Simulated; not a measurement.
A run of the program:

The input input.yaml:

```yaml
crystal:
  lattice:
    - [0.0, 2.967667, 2.967667]
    - [2.967667, 0.0, 2.967667]
    - [2.967667, 2.967667, 0.0]
  atoms:
    - { symbol: Te, position: [0.5, 0.5, 0.5] }
    - { symbol: As, position: [0.0, 0.0, 0.0] }
hamiltonian:
  xc: pbesol
  pseudopotentials: { kind: paw }
kpoints:
  mp_grid: { grid: [8, 8, 8] }
  band_path:
    path:
      - [[0.0, 0.0, 0.0], [0.5, 0.0, 0.5], [0.5, 0.25, 0.75], [0.375, 0.375, 0.75], [0.0, 0.0, 0.0], [0.5, 0.5, 0.5], [0.625, 0.25, 0.625], [0.5, 0.25, 0.75], [0.5, 0.5, 0.5], [0.375, 0.375, 0.75]]
      - [[0.625, 0.25, 0.625], [0.5, 0.0, 0.5]]
    npoints: 14
scf:
  occupations: { method: fermi_dirac, width: 0.05 }
  n_extra_bands: 6
output:
  forces: true
  stress: true
  eigenvalues: true
  fatbands: true
```

Potentials or basis: built-in PAW.

Launch:

```sh
$ dft run input.yaml --threads 2 --pin off --max-ram 5632MiB --backend cpu --events-out ev --progress --plain --runs-dir out
```

Hardware: 2 threads of Arm Neoverse V2, with other jobs on the host.

How long does it take, and how much memory?

Run time: 3.7 s on 2 threads of Arm Neoverse V2 (shared host), peak memory 0.35 GiB. Counts: scf iterations 6, plane waves 965, k points 29, bands 22.
